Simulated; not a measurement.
# MnO2: properties of a relaxed candidate, part 3 of 3

This session takes a relaxed cell of MnO2 and sets out to repeat the electronic structure at other levels of theory.

DFT PBE, scalar-relativistic, plane waves, PAW.

### Step 4. Changed: dispersion d3bjatm, accuracy low, ecutwfc left out

Contents of input.yaml:

```yaml
crystal:
  lattice:
    - [2.8770382846, 0.0, 0.0]
    - [-1.4385191423, 2.4915882422, 0.0]
    - [0.0, 0.0, 28.15681848]
  atoms:
    - { symbol: Mn, position: [0.6666666667, 0.3333333333, 0.3014276469], spin: 4.0 }
    - { symbol: O, position: [0.0, 0.0, 0.3353393078] }
    - { symbol: O, position: [0.3333333333, 0.6666666667, 0.267515986] }
  periodic: [true, true, false]
kpoints:
  mp_grid: { grid: [12, 12, 1] }
hamiltonian:
  xc: pbe
  hubbard: { sites: [{ species: Mn, l: d, u_eff: 3.9 }] }
  dispersion: d3bjatm
scf:
  occupations: { method: gaussian, width: 0.02 }
output:
  forces: true
  eigenvalues: true
  stress: true
magnetization:
  spin_polarized: true
accuracy: low
```

Run with:

```
$ dft run input.yaml --threads 1 --pin off --max-ram 2560MiB --backend cpu --events-out ev --progress --plain --runs-dir out
```

What it wrote:

```text
Warning: RAYON_NUM_THREADS=1 ignored (pool sized by the plan → 1); use --threads N
Mn: projections on atomic orbitals take those of the free atom [Ne] 3s2 3p6 3d5 4s2, of charge +0.00 (hamiltonian.pseudopotentials.projection_atoms); the dataset's partial waves leave at most 9.0e-7 of an orbital's norm unspanned inside its sphere
O: projections on atomic orbitals take those of the free atom [He] 2s2 2p4, of charge +0.00 (hamiltonian.pseudopotentials.projection_atoms); the dataset's partial waves leave at most 1.9e-8 of an orbital's norm unspanned inside its sphere
Engine: dft, x86_64-unknown-linux-gnu
Pseudopotentials: kind: paw
Pseudopotential: Mn, paw, valence charge 15, recommended cutoff 420 eV (normal), Mn.paw
Pseudopotential: O, paw, valence charge 6, recommended cutoff 420 eV (normal), O.paw
Functional definition: PBE
  parameter kappa = 0.804
  parameter beta = 0.06672455060314922
  exchange = pbe_x(kappa = kappa, mu = beta*pi^2/3)
  correlation = pbe_c(beta = beta)
Crystal: 3 atoms, lattice volume = 201.839 Å³
Basis set: ecut = 420 eV, 3959 PW (Γ), exchange–correlation on 40×40×384 points (8 copies of the dense FFT grid, shifted against one another)
Bands: 20, of which v1, the nominal top of the filled ones, is band 14 counted from 1 (13 counted from 0)
Symmetry: 12 space group operations
Space group: P-3m1 (ITA 164), of the structure as read, at distance tolerance 5.9e-5 Å
Magnetic group: BNS 164.85 (UNI 1315), of the structure as read, at distance tolerance 5.9e-5 Å
k-points: 19 of 144
Non-local potential: Mn, projectors of the file, l = 0: 3, l = 1: 2, l = 2: 3, l = 3: 1
Non-local potential: O, projectors of the file, l = 0: 2, l = 1: 2, l = 2: 1
PAW form: soft (Blöchl's): semilocal exchange-correlation on the pseudo side does not see the compensation charge
PAW one-centre angular grid: Mn, 590 points (default); XC on 64 Gauss nodes
PAW one-centre angular grid: O, 110 points (default); XC on 64 Gauss nodes
Initial density: superposition of atomic densities (neutral atoms: chi_scale 0, normalization atom)
Starting moments: Σ|m| = 4 μB on 1 of 3 sites
Initial wavefunctions: pseudopotential atomic-orbital guess
Functional: x = pbe(κ = 0.804, μ = 0.2195149727645171), c = pbe(β = 0.06672455060314922)
SCF iter   1: F=—  HF=-5033.102632 eV  |F-HF|=—  |Δ(HF+E_count)|=         —  Δρ=5.13e-2 (↑5.13e-2 ↓4.28e-2)  dr2=1.42e1  dr2_m=7.36e-1  M=3.000 μB ∫|m|=3.652 μB  β_m=0.30  ethr=3.10e-3  ⟨swp⟩=13.3  Hψ=6272  notcnv=0
preconditioner: auto → none  [insulator: Δε(μ)=1.411 eV  Ē_g=14.770 eV  σ=0.020 eV  W_gap=1.00  n_scr=16 (ndim 8)  ℏωp=11.4 eV  f_vac=0.813  D(μ)=0.00/eV (n_scr^D=0)  ε∞_Penn≈1.6]
SCF iter   2: F=—  HF=-5031.962145 eV  |F-HF|=—  |Δ(HF+E_count)|=    1.14e0  Δρ=3.61e-2 (↑3.61e-2 ↓2.77e-2)  dr2=6.81e0  dr2_m=1.55e-1  M=3.000 μB ∫|m|=3.902 μB  β_m=1.00  ethr=3.10e-3  ⟨swp⟩=5.3  Hψ=2571  notcnv=0  defer=76
SCF iter   3: F=—  HF=-5031.295008 eV  |F-HF|=—  |Δ(HF+E_count)|=   6.67e-1  Δρ=9.56e-3 (↑9.56e-3 ↓8.30e-3)  dr2=4.86e-1  dr2_m=1.47e-2  M=3.000 μB ∫|m|=3.858 μB  β_m=1.00  ethr=3.10e-3  ⟨swp⟩=4.2  Hψ=2201  notcnv=0  defer=76
SCF iter   4: F=—  HF=-5031.319115 eV  |F-HF|=—  |Δ(HF+E_count)|=   2.41e-2  Δρ=3.78e-3 (↑3.78e-3 ↓3.74e-3)  dr2=3.60e-2  dr2_m=9.70e-5  M=3.000 μB ∫|m|=3.858 μB  β_m=1.00  ethr=1.80e-3  ⟨swp⟩=3.1  Hψ=1491  notcnv=0  defer=76
SCF iter   5: F=—  HF=-5031.368738 eV  |F-HF|=—  |Δ(HF+E_count)|=   4.96e-2  Δρ=1.63e-3 (↑1.63e-3 ↓7.92e-4)  dr2=3.37e-3  dr2_m=1.96e-3  M=3.000 μB ∫|m|=3.811 μB  β_m=0.30  ethr=1.33e-4  ⟨swp⟩=4.3  Hψ=1770  notcnv=0  defer=76
SCF iter   6: F=—  HF=-5031.399434 eV  |F-HF|=—  |Δ(HF+E_count)|=   3.07e-2  Δρ=1.65e-3 (↑1.65e-3 ↓1.15e-3)  dr2=5.39e-4  dr2_m=3.56e-3  M=3.000 μB ∫|m|=3.773 μB  β_m=0.30  ethr=1.25e-5  ⟨swp⟩=3.2  Hψ=1597  notcnv=0  defer=77
SCF iter   7: F=—  HF=-5031.418217 eV  |F-HF|=—  |Δ(HF+E_count)|=   1.88e-2  Δρ=1.60e-3 (↑1.60e-3 ↓1.58e-3)  dr2=1.40e-5  dr2_m=4.66e-3  M=3.000 μB ∫|m|=3.738 μB  β_m=0.30  ethr=2.00e-6  ⟨swp⟩=3.2  Hψ=1675  notcnv=0  defer=76
SCF iter   8: F=—  HF=-5031.430112 eV  |F-HF|=—  |Δ(HF+E_count)|=   1.19e-2  Δρ=1.86e-3 (↑1.86e-3 ↓1.56e-3)  dr2=1.67e-4  dr2_m=5.42e-3  M=3.000 μB ∫|m|=3.707 μB  β_m=0.30  ethr=5.19e-8  ⟨swp⟩=3.9  Hψ=2032  notcnv=0  defer=76
SCF iter   9: F=—  HF=-5031.437932 eV  |F-HF|=—  |Δ(HF+E_count)|=   7.82e-3  Δρ=1.78e-3 (↑1.78e-3 ↓1.60e-3)  dr2=6.32e-5  dr2_m=5.29e-3  M=3.000 μB ∫|m|=3.679 μB  β_m=0.30  ethr=5.19e-8  ⟨swp⟩=3.3  Hψ=1682  notcnv=0  defer=76
SCF iter  10: F=—  HF=-5031.443184 eV  |F-HF|=—  |Δ(HF+E_count)|=   5.25e-3  Δρ=1.62e-3 (↑1.62e-3 ↓1.59e-3)  dr2=1.48e-6  dr2_m=4.77e-3  M=3.000 μB ∫|m|=3.656 μB  β_m=0.30  ethr=5.19e-8  ⟨swp⟩=3.3  Hψ=1788  notcnv=0  defer=76
SCF iter  11: F=—  HF=-5031.446815 eV  |F-HF|=—  |Δ(HF+E_count)|=   3.63e-3  Δρ=1.59e-3 (↑1.59e-3 ↓1.44e-3)  dr2=4.16e-5  dr2_m=4.26e-3  M=3.000 μB ∫|m|=3.635 μB  β_m=0.30  ethr=5.48e-9  ⟨swp⟩=4.3  Hψ=2071  notcnv=0  defer=76
SCF iter  12: F=—  HF=-5031.449372 eV  |F-HF|=—  |Δ(HF+E_count)|=   2.56e-3  Δρ=1.41e-3 (↑1.34e-3 ↓1.41e-3)  dr2=1.15e-5  dr2_m=3.49e-3  M=3.000 μB ∫|m|=3.617 μB  β_m=0.30  ethr=5.48e-9  ⟨swp⟩=4.2  Hψ=1948  notcnv=0  defer=76
SCF iter  13: F=—  HF=-5031.451206 eV  |F-HF|=—  |Δ(HF+E_count)|=   1.83e-3  Δρ=1.35e-3 (↑1.35e-3 ↓1.20e-3)  dr2=4.32e-5  dr2_m=3.00e-3  M=3.000 μB ∫|m|=3.601 μB  β_m=0.30  ethr=5.48e-9  ⟨swp⟩=4.1  Hψ=1773  notcnv=0  defer=76
SCF iter  14: F=—  HF=-5031.452540 eV  |F-HF|=—  |Δ(HF+E_count)|=   1.33e-3  Δρ=1.15e-3 (↑1.15e-3 ↓1.12e-3)  dr2=2.75e-6  dr2_m=2.38e-3  M=3.000 μB ∫|m|=3.587 μB  β_m=0.30  ethr=5.48e-9  ⟨swp⟩=4.0  Hψ=1913  notcnv=0  defer=76
SCF iter  15: F=—  HF=-5031.453537 eV  |F-HF|=—  |Δ(HF+E_count)|=   9.97e-4  Δρ=1.15e-3 (↑1.15e-3 ↓9.19e-4)  dr2=1.02e-4  dr2_m=1.98e-3  M=3.000 μB ∫|m|=3.574 μB  β_m=0.30  ethr=5.48e-9  ⟨swp⟩=4.2  Hψ=1755  notcnv=0  defer=76
Mixer restart at iter 15: flushing history
spin-set hold released at iteration 15 (site moments' squared step at or under half its running peak, from the soft ceiling on): the magnetisation degrees of freedom join the quasi-Newton model from the next iteration; the mixer history was flushed
SCF iter  16: F=—  HF=-5031.454258 eV  |F-HF|=—  |Δ(HF+E_count)|=   7.21e-4  Δρ=9.52e-4 (↑8.36e-4 ↓9.52e-4)  dr2=3.40e-5  dr2_m=1.48e-3  M=3.000 μB ∫|m|=3.564 μB  β_m=0.64  ethr=5.48e-9  ⟨swp⟩=4.2  Hψ=1869  notcnv=0  defer=76
SCF iter  17: F=—  HF=-5031.458071 eV  |F-HF|=—  |Δ(HF+E_count)|=   3.81e-3  Δρ=2.12e-3 (↑2.12e-3 ↓7.01e-4)  dr2=1.51e-2  dr2_m=9.74e-4  M=3.000 μB ∫|m|=3.525 μB  β_m=0.11  ethr=5.48e-9  ⟨swp⟩=5.8  Hψ=2777  notcnv=0  defer=76  recentre
SCF iter  18: F=—  HF=-5031.455195 eV  |F-HF|=—  |Δ(HF+E_count)|=   2.88e-3  Δρ=7.36e-4 (↑6.50e-4 ↓7.36e-4)  dr2=1.92e-5  dr2_m=8.87e-4  M=3.000 μB ∫|m|=3.547 μB  β_m=0.38  ethr=5.48e-9  ⟨swp⟩=5.8  Hψ=2815  notcnv=0  defer=76
SCF iter  19: F=—  HF=-5031.456401 eV  |F-HF|=—  |Δ(HF+E_count)|=   1.21e-3  Δρ=6.12e-5 (↑4.13e-5 ↓6.12e-5)  dr2=1.12e-6  dr2_m=4.79e-6  M=3.000 μB ∫|m|=3.495 μB  β_m=0.67  ethr=5.48e-9  ⟨swp⟩=5.3  Hψ=2560  notcnv=0  defer=76
SCF iter  20: F=—  HF=-5031.456404 eV  |F-HF|=—  |Δ(HF+E_count)|=   3.01e-6  Δρ=9.51e-6 (↑9.51e-6 ↓8.32e-6)  dr2=5.01e-8  dr2_m=1.36e-7  M=3.000 μB ∫|m|=3.493 μB  β_m=0.83  ethr=3.70e-10  ⟨swp⟩=17.8  Hψ=6535  notcnv=0
iter 21 met the thresholds in force, and the SCF goes on: an eigenvalue changes by 0.16 meV, over its tolerance of 0.06 meV (output.eigenvalues, Limitations)
SCF iter  21: F=-5031.456404 eV  HF=-5031.456404 eV  |F-HF|=3.83e-9  |Δ(HF+E_count)|=   1.37e-7  Δρ=2.38e-6 (↑1.57e-6 ↓2.38e-6)  dr2=1.28e-9  dr2_m=7.09e-9  M=3.000 μB ∫|m|=3.493 μB  β_m=0.92  ethr=1.86e-10  ⟨swp⟩=6.9  Hψ=3363  notcnv=0
SCF iter  22: F=-5031.456404 eV  HF=-5031.456404 eV  |F-HF|=2.31e-9  |Δ(HF+E_count)|=   8.56e-9  Δρ=7.58e-7 (↑7.58e-7 ↓6.23e-7)  dr2=2.73e-9  dr2_m=2.38e-11  M=3.000 μB ∫|m|=3.493 μB  ethr=4.74e-12  ⟨swp⟩=3.4  Hψ=3236  notcnv=0
SCF 1 converged in 22 iterations: F = -5031.456404 eV  dr2 = 2.73e-9
SCF converged after 22 iterations
an eigenvalue changed by more than its tolerance at an iteration that met the thresholds in force, so the SCF went on 1 time: the last check found none over its tolerance
Magnetization: 3.0000 μB (15.0000 up, 12.0000 down)
Absolute magnetization: 3.4947 μB (∫|ρ↑−ρ↓|, with the PAW one-centre terms)
Spin contamination: 0.1205 ħ² per cell (⟨S²⟩ above its minimum at these occupations)
Per-site moments (μB) at R_I (Å): [(2.7911607344857323, 0.7903272230436619), (-0.10682208366440243, 0.7903272230436619), (-0.10682208366440242, 0.7903272230436621)]
Free energy (F): -5031.456404 eV
Harris-Foulkes:  -5031.456404 eV  (|F-HF|=2.31e-9)
Internal energy: -5031.456404 eV  (E = F + TS)
E sigma→0 (E₀):  -5031.456404 eV
Fermi energy:    -7.302297 eV
--- Per-component energies (eV) ---
  E_band       = -787.352922
  E_kinetic    = 647.787999
  E_local      = -59222.655508  (includes V_loc(G=0)·N_el)
  E_nonlocal   = 333.877468
  E_hartree    = 29075.478468
  E_xc         = -260.423899
  E_vxc        = -332.684062  (∫ρ·V_xc dr)
  E_hubbard    = 2.359172  (on-site DFT+U / exact-exchange correction)
  E_vhub       = -5.051772  (the Hubbard potential's part of the band-sum identity)
  E_paw        = -1610.686862  (= ΣΔE_a)
  E_vpaw       = -359.584300  (= ΣTr[D̂ρ^β])
  E_aug_tail   = 0.004837  (compensation charges beyond the density's cutoff)
  E_ewald      = 26003.065323
  E_disp       = -0.263401  (pairwise vdW)
  E_smearing   = -0.000000  (= −TS)
  E_closure    = 0.000000  (closes the sum)
  Σ components = -5031.456404   (vs F -5031.456404, Δ=0.00e0)
--- Forces (eV/Å), atoms counted from 1 ---
  atom   1  Mn     0.00000000     0.00000000     0.00000000
  atom   2  O     -0.00000000    -0.00000000     0.23840383
  atom   3  O     -0.00000000     0.00000000    -0.23840383
  max |Σ_I F_I| component: 3.70e-17 eV/Å
--- 2D stress c σ (N/m, compression-positive) ---
        2.520017       0.000000       0.000000
        0.000000       2.520017       0.000000
        0.000000       0.000000       0.000000
  P = ½ c Tr σ = 2.5200 N/m
--- Band table (eV; the first three rows and the last of 38) ---
  k-point 0 ↑: bands = ["-89.6707", "-58.3195", "-58.3002", "-58.3002", "-26.8761", "-24.7053", "-14.5629", "-14.0173", "-14.0173", "-11.9038", "-11.9038", "-9.1433", "-8.7937", "-8.7839", "-8.7839", "-4.9730", "-4.9730", "-0.9513", "-0.3761", "0.3003"]
  k-point 1 ↑: bands = ["-89.6695", "-58.3180", "-58.3102", "-58.3025", "-26.7871", "-24.7308", "-14.4703", "-14.0831", "-13.9176", "-12.0041", "-11.9637", "-9.2464", "-8.9922", "-8.7629", "-8.5640", "-5.2186", "-5.0234", "-0.7200", "-0.2134", "0.4841"]
  k-point 2 ↑: bands = ["-89.6662", "-58.3373", "-58.3136", "-58.3087", "-26.5366", "-24.8008", "-14.3232", "-14.1250", "-13.6282", "-12.2501", "-12.1598", "-9.7589", "-8.7754", "-8.6737", "-8.5758", "-5.7777", "-5.1303", "-0.1026", "0.2602", "1.0215"]
  k-point 18 ↓: bands = ["-86.0564", "-54.9701", "-54.9701", "-54.6480", "-25.2083", "-25.2083", "-12.4961", "-12.4961", "-12.2130", "-10.3247", "-10.1803", "-10.1803", "-4.8796", "-4.4253", "-4.4253", "-3.5717", "-3.5717", "5.9893", "6.3331", "6.3331"]
  the weakly bound empty levels are not read free of the cell's end (hubbard_term)
Occupation matrices written to <dir>
```

It took 8.1 s on 1 thread of AMD EPYC 9R45 (Zen 5), shared host; peak memory 0.59 GiB.

```tsv
run	ending	energy change	gap (eV)	abs. moment (μB)	force (eV/Å)	cycles	time
step 3	converged	0	2.22	3.49	0.26	21	32 s
variant	converged	-87.8 meV/atom (offset of the dispersion model)	2.22	3.49	0.24	22	8.1 s
```

Changing the dispersion term and accuracy level moves the energy by -87.8 meV/atom.

### Step 5. The levels side by side

```tsv
level	gap (eV)	pressure (GPa)	largest moment (μB)	CPU time	against the first
PBE	1.10	n/a	2.52	24 s	× 1
r2SCAN	2.21	n/a	2.62	43 s	× 1.8
PBE+U	2.20	n/a	2.79	32 s	× 1.3
```

All at the geometry relaxed with the first.

### Step 6. Band edges anywhere in the zone (r2SCAN)

Contents of input.yaml:

```yaml
crystal:
  lattice:
    - [2.8770382846, 0.0, 0.0]
    - [-1.4385191423, 2.4915882422, 0.0]
    - [0.0, 0.0, 28.15681848]
  atoms:
    - { symbol: Mn, position: [0.6666666667, 0.3333333333, 0.3014276469], spin: 4.0 }
    - { symbol: O, position: [0.0, 0.0, 0.3353393078] }
    - { symbol: O, position: [0.3333333333, 0.6666666667, 0.267515986] }
basis:
  ecutwfc: 500
kpoints:
  mp_grid: { grid: [12, 12, 1] }
  band_path: { path: [VBM, CBM], npoints: 2 }
hamiltonian:
  xc: r2scan
scf:
  occupations: { method: gaussian, width: 0.02 }
output:
  forces: false
  stress: false
  eigenvalues: true
  populations: true
magnetization:
  spin_polarized: true
checkpoint:
  read: start.run
  write: ck
  compress: false
  write_wavefunctions: false
  write_every: 100000
```

Run with:

```
$ dft run input.yaml --threads 1 --pin off --max-ram 2560MiB --backend cpu --events-out ev --progress --plain --runs-dir out
```

What it wrote:

```text
Error: checkpoint.read: <dir> was produced by a different calculation or on another build or machine — 1 mismatch(es) this run refuses; fix the input where a key sets what differs; a run that converges its own density can drop the seed; a resumed run is run again into a new directory:
  1. which lattice vectors repeat differs (saved: a slab whose third vector does not repeat, current: a crystal): the saved density was converged under other Coulomb terms
```

Wall time 0.13 s (1 thread of AMD EPYC 9R45 (Zen 5), shared host); peak memory 0.12 GiB.

start.run is the saved state of the run that this one goes on from.

The input was turned down before any cycle.

### Step 7. Outcome

What follows sums up all 3 parts.

```
              quantity                          value
          gap (r2SCAN)  2.21 eV, indirect on the path
Bader charges (r2SCAN)            Mn +1.97, O -0.98 e
           gap (PBE+U)  2.20 eV, indirect on the path
 Bader charges (PBE+U)            Mn +1.91, O -0.95 e
```

The gap runs from 1.10 eV with PBE to 2.21 eV with r2SCAN. The magnetic state reached may not be the lowest one. Other magnetic orders were not searched.
